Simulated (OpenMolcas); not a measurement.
**Ni²⁺ among point charges: CASSCF levels and susceptibility**

How does a field of 6 point charges split the states of Ni²⁺, and what χT follows?

Program: OpenMolcas 26.06. Level of theory: state-averaged CASSCF, spin-orbit coupling by RASSI with atomic mean-field integrals. These are calculated values, not measurements, unless marked.

1 further run of the same task is left out (it didn't finish).

### Step 1. What is computed

- Species: Ni²⁺ (nickel, Z = 28, 26 electrons)
- Basis: ANO-RCC-VDZP [5s4p2d1f], 34 functions
- Scalar Hamiltonian: DKH2, point nucleus
- Inactive shells: 1s 2s 2p 3s 3p
- Active space: 8 electrons in 5 orbitals (3d)
- Some configurations of this space: 3d8
- Orbitals: optimised for each spin and parity, averaged over all roots

The outer shells:

3d8
```
3d [↑↓][↑↓][↑↓][↑ ][↑ ]
```

The ion sits among 6 point charges of -1.76 e arranged as a trigonal prism (D3h), 1.67 Å from the ion, with a polar angle of 42.2° against the regular 49.1°. The active orbitals were held to one l.

Each step is its own input file, run in one work folder so that later steps find the files of earlier ones. Labels, J, g values, rates, χT and fits are worked out afterwards by a script from the matrices that RASSI stores.

### Step 2. GATEWAY and SEWARD: basis and integrals

a.inp

```
&GATEWAY
Coord
1

Ni 0.0 0.0 0.0
Basis=ANO-RCC-VDZP
Group=NoSym
NoMove
AngMom=0.0 0.0 0.0
AMFI
XField
6 Angstrom 0
1.122335 0.000000 1.236635 -1.760000
-0.561167 0.971970 1.236635 -1.760000
-0.561167 -0.971970 1.236635 -1.760000
1.122335 0.000000 -1.236635 -1.760000
-0.561167 0.971970 -1.236635 -1.760000
-0.561167 -0.971970 -1.236635 -1.760000
&SEWARD
```

Launch:

```sh
> OMP_NUM_THREADS=1 MOLCAS_MEM=1689 MOLCAS_PROJECT=a pymolcas a.inp > a.log
```

Standard output:

```text
Basis set label: NI.ANO-RCC...5S4P2D1F.

      Electronic valence basis set:
      ------------------
      Associated Effective Charge  28.000000 au
      Associated Actual Charge     28.000000 au
      Nuclear Model: Point charge

      Shell  nPrim  nBasis  Cartesian Spherical Contaminant
         s      21       5        X
         p      15       4        X
         d      10       2                 X
         f       6       1                 X
                  Relativistic Douglas-Kroll-Hess integrals:
                    - DKH order of Hamiltonian: 2
                    - DKH order of Properties : 0
                  Atomic mean-field integrals
```

### Step 3. CASSCF: triplets, 10 roots

a.inp

```
&RASSCF
FileOrb=start.orb
Symmetry=1
Spin=3
nActEl=8 0 0
Inactive=9
Ras2=5
CIRoot=10 10 1
SDav=10
CIMx=300
Iter=120 100
PrWF=0.3
OrbListing=Nothing
MaxOrb=0
SupSym
1
10 10 11 12 13 14 23 24 25 26 27
>>> COPY $Project.JobIph JOB001
```

Launch:

```sh
> OMP_NUM_THREADS=1 MOLCAS_MEM=1689 MOLCAS_PROJECT=a pymolcas a.inp > a.log
```

start.orb holds the contracted functions of the basis, ordered by shell, or the orbitals of the step before.

Standard output:

```text
Wave function specifications:
      -----------------------------

      Number of closed shell electrons          18
      Number of electrons in active shells       8
      Max number of holes in RAS1 space          0
      Max nr of electrons in RAS3 space          0
      Number of inactive orbitals                9
      Number of active orbitals                  5
      Number of secondary orbitals              20
      Spin quantum number                      1.0
      State symmetry                             1
Orbital specifications:
      -----------------------

      Symmetry species                           1
                                                 a
      Frozen orbitals                            0
      Inactive orbitals                          9
      Active orbitals                            5
      RAS1 orbitals                              0
      RAS2 orbitals                              5
      RAS3 orbitals                              0
      Secondary orbitals                        20
      Deleted orbitals                           0
      Number of basis functions                 34
      Number of CSFs                            10
      Number of root(s) required                10
      Iter CI   SX   CI       RASSCF       Energy    max ROT     max BLB   max BLB  Level Ln srch  Step   QN
          iter iter root      energy       change     param      element    value   shift minimum  type update
 Nr of preliminary CI iterations:   1
      Total energies have been shifted. Add                -1000.00 au
        1   1    7    0  -524.80954827    0.00E+00   9.65E-02   11  24 1  3.45E-01*  0.00   0.00    SX    NO
        2   1    7    0  -524.83272891   -2.32E-02* -8.15E-02    7  20 1  2.74E-01*  0.00   0.00    SX    NO
        3   1    7    0  -524.83322375   -4.95E-04*  7.11E-02    9  22 1 -2.52E-01*  0.00   0.00    SX    NO
        4   1    7    0  -524.83953870   -6.31E-03*  7.16E-02    7  20 1  2.42E-01*  0.00   0.00    SX    NO
        5   1    7    0  -524.83852429    1.01E-03* -2.26E-02    9  22 1 -2.39E-01*  0.00   0.50    LS   YES
        6   1    6    0  -524.87909787   -4.06E-02* -2.38E-02    9  22 1 -8.58E-02*  0.00   1.58    SX   YES
        7   1    6    0  -524.88125382   -2.16E-03*  2.03E-02    7  20 1  7.20E-02*  0.00   0.55    SX   YES
        8   1    6    0  -524.88226497   -1.01E-03*  1.76E-02    9  22 1 -6.17E-02*  0.00   0.54    SX   YES
        9   1    6    0  -524.88299534   -7.30E-04*  1.58E-02    7  20 1  5.46E-02*  0.00   0.53    SX   YES
       10   1    6    0  -524.88341082   -4.15E-04*  1.44E-02    8  21 1 -4.94E-02*  0.00   0.52    SX   YES
        ...
       60   1    6    0  -524.88514991    3.62E-08*  4.05E-03    8  21 1 -1.89E-02*  0.00   0.50    SX   YES
       61   1    6    0  -524.88539788   -2.48E-04* -1.17E-03    8  21 1  7.73E-03*  0.00   0.71    QN   YES
       62   1    4    0  -524.88544719   -4.93E-05*  1.34E-06    7  20 1  2.11E-05   0.00   1.00    QN   YES
       63   1    3    0  -524.88544719   -1.37E-10  -1.61E-07    7  20 1  1.45E-06   0.00   1.04    QN   YES
      Convergence after 63 iterations
       64   1    3    0  -524.88544719   -1.14E-12  -1.61E-07   11  24 1  1.19E-07   0.00   1.04    QN   YES
      Natural orbitals and occupation numbers for root  1
      sym 1:   1.026781   1.026781   2.000000   1.973219   1.973219
      Natural orbitals and occupation numbers for root  2
      sym 1:   1.885705   1.114295   1.114295   1.885705   2.000000
      Natural orbitals and occupation numbers for root  3
      sym 1:   1.885705   1.885705   1.114295   1.114295   2.000000
::    RASSCF root number  1 Total energy:  -1524.96170632
::    RASSCF root number  2 Total energy:  -1524.94212098
::    RASSCF root number  3 Total energy:  -1524.94212095
::    RASSCF root number  4 Total energy:  -1524.89732433
::    RASSCF root number  5 Total energy:  -1524.89732433
::    RASSCF root number  6 Total energy:  -1524.89516326
::    RASSCF root number  7 Total energy:  -1524.89516326
::    RASSCF root number  8 Total energy:  -1524.83886754
::    RASSCF root number  9 Total energy:  -1524.83886754
::    RASSCF root number 10 Total energy:  -1524.74581338
```

### Step 4. CASSCF: singlets, 15 roots

a.inp

```
&RASSCF
FileOrb=start.orb
Symmetry=1
Spin=1
nActEl=8 0 0
Inactive=9
Ras2=5
CIRoot=15 15 1
SDav=15
CIMx=300
Iter=120 100
PrWF=0.3
OrbListing=Nothing
MaxOrb=0
SupSym
1
10 10 11 12 13 14 23 24 25 26 27
>>> COPY $Project.JobIph JOB002
```

Launch:

```sh
> OMP_NUM_THREADS=1 MOLCAS_MEM=1689 MOLCAS_PROJECT=a pymolcas a.inp > a.log
```

Standard output:

```text
Wave function specifications:
      -----------------------------

      Number of closed shell electrons          18
      Number of electrons in active shells       8
      Max number of holes in RAS1 space          0
      Max nr of electrons in RAS3 space          0
      Number of inactive orbitals                9
      Number of active orbitals                  5
      Number of secondary orbitals              20
      Spin quantum number                      0.0
      State symmetry                             1
Orbital specifications:
      -----------------------

      Symmetry species                           1
                                                 a
      Frozen orbitals                            0
      Inactive orbitals                          9
      Active orbitals                            5
      RAS1 orbitals                              0
      RAS2 orbitals                              5
      RAS3 orbitals                              0
      Secondary orbitals                        20
      Deleted orbitals                           0
      Number of basis functions                 34
      Number of CSFs                            15
      Number of root(s) required                15
      Iter CI   SX   CI       RASSCF       Energy    max ROT     max BLB   max BLB  Level Ln srch  Step   QN
          iter iter root      energy       change     param      element    value   shift minimum  type update
 Nr of preliminary CI iterations:   1
      Total energies have been shifted. Add                -1000.00 au
        1   1    4    0  -524.80117638    0.00E+00  -3.73E-03   11  24 1 -1.22E-02*  0.00   0.00    SX    NO
        2   1    6    0  -524.80121647   -4.01E-05*  3.16E-03    7  20 1 -1.20E-02*  0.00   0.00    SX    NO
        3   1    6    0  -524.80120801    8.46E-06* -3.37E-03    9  22 1  1.08E-02*  0.00   0.00    SX    NO
        4   1    6    0  -524.80119655    1.15E-05*  3.55E-03    8  21 1 -1.17E-02*  0.00   0.00    SX    NO
        5   1    6    0  -524.80118458    1.20E-05* -2.58E-03    8  21 1  1.23E-02*  0.00   0.49    SX   YES
        6   1    6    0  -524.80128752   -1.03E-04*  7.62E-04    8  21 1 -5.16E-03*  0.00   0.70    QN   YES
        7   1    4    0  -524.80130977   -2.23E-05*  4.42E-06   14  27 1  2.66E-05   0.00   1.01    QN   YES
        8   1    2    0  -524.80130977   -6.69E-10   3.73E-08    7  20 1  4.38E-07   0.00   1.00    QN   YES
      Convergence after  8 iterations
        9   1    2    0  -524.80130977   -9.09E-13   3.73E-08    8  21 1  6.38E-08   0.00   1.00    QN   YES
      Natural orbitals and occupation numbers for root  1
      sym 1:   1.927613   1.072386   2.000000   1.072388   1.927613
      Natural orbitals and occupation numbers for root  2
      sym 1:   2.000000   1.072387   1.927613   1.072387   1.927613
      Natural orbitals and occupation numbers for root  3
      sym 1:   2.000000   1.043434   1.956566   1.956566   1.043434
::    RASSCF root number  1 Total energy:  -1524.88019656
::    RASSCF root number  2 Total energy:  -1524.88019656
::    RASSCF root number  3 Total energy:  -1524.86666085
::    RASSCF root number  4 Total energy:  -1524.86666082
::    RASSCF root number  5 Total energy:  -1524.86031686
::    RASSCF root number  6 Total energy:  -1524.82869931
::    RASSCF root number  7 Total energy:  -1524.81548194
::    RASSCF root number  8 Total energy:  -1524.81548194
::    RASSCF root number  9 Total energy:  -1524.80157250
::    RASSCF root number 10 Total energy:  -1524.80157249
::    RASSCF root number 11 Total energy:  -1524.78517516
::    RASSCF root number 12 Total energy:  -1524.78517516
::    RASSCF root number 13 Total energy:  -1524.71143221
::    RASSCF root number 14 Total energy:  -1524.71143221
::    RASSCF root number 15 Total energy:  -1524.60959193
```

[end of part 1 of 2]

The OpenMolcas run behind this took 7.9 s on one thread (processor not recorded).
